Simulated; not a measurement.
# C3H8OSi: single points with varied inputs, part 2 of 2

Gaussian basis; the settings change from run to run. Earlier steps stand in the parts before.

### Step 9. PBE-QIDH/def2-mTZVPP

This run has multiplicity 3, atoms shaken by 0.08 Å, a grid of angular degree 23, relativity set to none, high accuracy, the search for lower states set to off.

Contents of in.yaml:

```yaml
crystal:
  periodic: [false, false, false]
  atoms:
    - {symbol: C, position_ang: [-1.657056, 0.806052, 0.588442]}
    - {symbol: Si, position_ang: [0.164749, 0.321559, 0.958161]}
    - {symbol: C, position_ang: [0.973923, -0.980182, -0.330674]}
    - {symbol: C, position_ang: [1.015080, -0.414818, -1.577846]}
    - {symbol: O, position_ang: [0.684109, 0.722340, -2.026016]}
    - {symbol: H, position_ang: [-1.937032, 1.468580, 1.296236]}
    - {symbol: H, position_ang: [-2.361346, -0.064073, 0.549937]}
    - {symbol: H, position_ang: [-1.438612, 1.384703, -0.349160]}
    - {symbol: H, position_ang: [0.259637, -0.442574, 2.399123]}
    - {symbol: H, position_ang: [1.232276, 1.443202, 1.000557]}
    - {symbol: H, position_ang: [1.789551, -1.383570, -0.070451]}
    - {symbol: H, position_ang: [0.110141, -1.838128, -0.325404]}
    - {symbol: H, position_ang: [1.317851, -0.932714, -2.352695]}
basis:
  gaussian: {orbitals: def2-mTZVPP, final_grid: {core_spheres: 8, valence_spheres: 7, degree: 23}}
magnetization: {spin_polarized: true, initial_magnetization: 2}
hamiltonian: {xc: {name: PBE-QIDH}, pseudopotentials: {relativity: none}}
accuracy: high
scf: {lower_state_search: off}
```

The run is started by

```
dft run in.yaml --threads 4 --pin off --events-out ev --progress --plain --max-ram 10444MiB
```

The program printed:

```text
Functional definition: PBE-QIDH
  name "PBE-QIDH"
  cite "Brémond, Sancho-García, Pérez-Jiménez & Adamo, J. Chem. Phys. 141, 031101 (2014) doi:10.1063/1.4890314"
  cite "Perdew, Burke & Ernzerhof, Phys. Rev. Lett. 77, 3865 (1996) doi:10.1103/PhysRevLett.77.3865"
  parameter a = 3^(-1/3)
  parameter c = 1/3
  exchange = (1 - a)*pbe_x + a*exact_x
  correlation = (1 - c)*pbe_c + c*(mp2_os + mp2_ss)
these checks for a lower state are left out or cut short: stability, starts, cluster_reference, orbital_swaps, neighbouring_geometries, increment
3261 factors; integrals over basis functions are off by at most 1.6e-8 eV
mean field evaluation 1: about -13133.4881 eV, gradient 3.4e1 eV
mean field evaluation 2: about -13133.5553 eV, gradient 3.4e1 eV
mean field evaluation 4: about -13140.6316 eV, gradient 6.0e0 eV
mean field evaluation 8: about -13141.4894 eV, gradient 8.1e-1 eV
mean field evaluation 16: about -13141.5181 eV, gradient 3.8e-2 eV
mean field evaluation 32: about -13141.5183 eV, gradient 1.8e-5 eV
mean field -13141.51828765 eV, -482.9418894301 hartree, gradient 6.2e-8 eV, S^2 2.014665; 0 other end points of the search recorded, 0 dependent functions left out
9 core orbitals not correlated: weight in the atoms' cores, before any rotation towards them, 1.000 or more for the frozen orbitals, at most 0.000 for the correlated occupied ones
reference -13141.51828885 eV, -482.9418894743 hartree; 16, 14 occupied and 123, 125 virtual orbitals, 3261 factors
second order -21.36649924 eV of doubles, -0.00000000 eV of singles
Total energy: -13148.64045527 eV, -483.2036242624 hartree
Checks for a lower state left out: stability, starts, cluster_reference, orbital_swaps, neighbouring_geometries, increment
```

It took 7 s on 4 threads of Arm Neoverse V1, shared host; peak memory 0.72 GiB.

⟨S²⟩ 2.015.

### Step 10. RPBE/cc-pVDZ

Contents of in.yaml:

```yaml
crystal:
  periodic: [false, false, false]
  atoms:
    - {symbol: C, position_ang: [-1.554927, 0.834855, 0.608753]}
    - {symbol: Si, position_ang: [0.171945, 0.252860, 1.009250]}
    - {symbol: C, position_ang: [0.827440, -0.968665, -0.277774]}
    - {symbol: C, position_ang: [0.974763, -0.387733, -1.648462]}
    - {symbol: O, position_ang: [0.653117, 0.731240, -1.949232]}
    - {symbol: H, position_ang: [-1.930980, 1.494196, 1.394414]}
    - {symbol: H, position_ang: [-2.242757, -0.010163, 0.522824]}
    - {symbol: H, position_ang: [-1.558136, 1.382117, -0.335239]}
    - {symbol: H, position_ang: [0.178407, -0.468315, 2.314728]}
    - {symbol: H, position_ang: [1.119023, 1.393236, 1.117950]}
    - {symbol: H, position_ang: [1.798531, -1.378950, 0.027520]}
    - {symbol: H, position_ang: [0.172283, -1.847232, -0.353095]}
    - {symbol: H, position_ang: [1.411790, -1.062146, -2.416738]}
basis:
  gaussian: {orbitals: cc-pVDZ}
hamiltonian: {xc: {name: RPBE}}
output: {forces: true}
```

Same command.

The program printed:

```text
Functional definition: RPBE
  name "RPBE"
  cite "Hammer, Hansen & Nørskov, Phys. Rev. B 59, 7413 (1999) doi:10.1103/PhysRevB.59.7413"
  cite "Perdew, Burke & Ernzerhof, Phys. Rev. Lett. 77, 3865 (1996) doi:10.1103/PhysRevLett.77.3865"
  parameter kappa = 0.804
  parameter beta = 0.06672455060314922
  exchange = rpbe_x(kappa = kappa, mu = beta*pi^2/3)
  correlation = pbe_c(beta = beta)
1377 factors; their error is unknown
mean field evaluation 1: about -13154.1165 eV, gradient 7.0e1 eV
mean field evaluation 2: about -13135.7606 eV, gradient 1.1e2 eV
mean field evaluation 4: about -13165.4392 eV, gradient 1.1e1 eV
mean field evaluation 8: about -13165.6786 eV, gradient 1.5e-1 eV
mean field evaluation 16: about -13165.6343 eV, gradient 1.8e-4 eV
mean field -13165.63431517 eV, -483.8281370949 hartree, gradient 1.5e-5 eV, S^2 0.000000; 0 other end points of the search recorded, 0 dependent functions left out
the calculation of the forces begins
reference -13165.63435145 eV, -483.8281384283 hartree; 24, 24 occupied and 90, 90 virtual orbitals, 1377 factors
Total energy: -13165.63435145 eV, -483.8281384283 hartree
Atom 0 at    -1.554927     0.834855     0.608753 Å, force    -0.099411     0.057710     0.013115 eV/Å
Atom 1 at     0.171945     0.252860     1.009250 Å, force     0.126723     0.044511     0.201744 eV/Å
Atom 2 at     0.827440    -0.968665    -0.277774 Å, force     0.046177    -0.069006     0.037939 eV/Å
Atom 3 at     0.974763    -0.387733    -1.648462 Å, force     0.318591    -1.106604     0.292757 eV/Å
Atom 4 at     0.653117     0.731240    -1.949232 Å, force    -0.532399     1.932651    -0.582648 eV/Å
Atom 5 at    -1.930980     1.494196     1.394414 Å, force    -0.213171     0.349603     0.409641 eV/Å
Atom 6 at    -2.242757    -0.010163     0.522824 Å, force    -0.367176    -0.435806    -0.045389 eV/Å
Atom 7 at    -1.558136     1.382117    -0.335239 Å, force    -0.014584     0.283754    -0.484699 eV/Å
Atom 8 at     0.178407    -0.468315     2.314728 Å, force    -0.000698    -0.197788     0.394745 eV/Å
Atom 9 at     1.119023     1.393236     1.117950 Å, force     0.276374     0.346994     0.047093 eV/Å
Atom 10 at     1.798531    -1.378950     0.027520 Å, force     0.481034    -0.254398     0.170052 eV/Å
Atom 11 at     0.172283    -1.847232    -0.353095 Å, force    -0.307010    -0.472645    -0.014236 eV/Å
Atom 12 at     1.411790    -1.062146    -2.416738 Å, force     0.285550    -0.478977    -0.440113 eV/Å
Dipole moment:    -0.022446    -0.402433     0.062095 e Å
```

Run time: 1.3 s. Hardware: 4 threads of Arm Neoverse V1, shared host.

Largest force 2.088 eV/Å, dipole 1.96 D.

### Step 11. The runs in one table

```
               level  charge  multiplicity              geometry  functions  energy (eV)   time
       SVWN5/cc-pVTZ      -1             2               relaxed        266   -13090.668  5.5 s
 r2SCAN/ANO-RCC-VTZP       0             1               relaxed        266   -13182.323   11 s
         wPBEh/6-31G      -1             2                shaken         65   -13152.033  2.7 s
        HSE06/6-31G*       0             1                shaken         95   -13155.439  1.2 s
   LC-wPBE/def2-SVPD       1             2  shaken, point charge        171   -13139.934   11 s
  PBE0-DH/cc-pVTZ-DK       0             1               relaxed        266   -13177.598   15 s
    RPA/x2c-TZVPPall       0             1               relaxed        278   -13176.083   45 s
PBE-QIDH/def2-mTZVPP       0             3                shaken        148   -13148.640    7 s
        RPBE/cc-pVDZ       0             1               relaxed        114   -13165.634  1.3 s
```

### Step 12. Results

The summary covers parts 1 to 2.

| quantity | value |
| --- | --- |
| runs | 9 |
| quickest | HSE06/6-31G*, 1.2 s |
| slowest | RPA/x2c-TZVPPall, 45 s |
| spread of total energies, same state and geometry | 16.7 eV |
| dipole, same state and geometry | 1.96 to 2.32 D |

What this shows: RPA/x2c-TZVPPall took 36 times as long as HSE06/6-31G*. The jobs differ in tasks and options as well as level. The totals spread over 17 eV; they can't be compared across methods or bases. Some of these runs are scalar-relativistic and others not, which shifts the totals of all-electron atoms past neon by several eV an atom and more; core potentials, where a basis has them, take the core out of the total altogether. At the PBE0-D4/def2-TZVP geometry and in the same state, the sound runs without point charges leave forces up to 2.09 eV/Å (RPBE/cc-pVDZ).
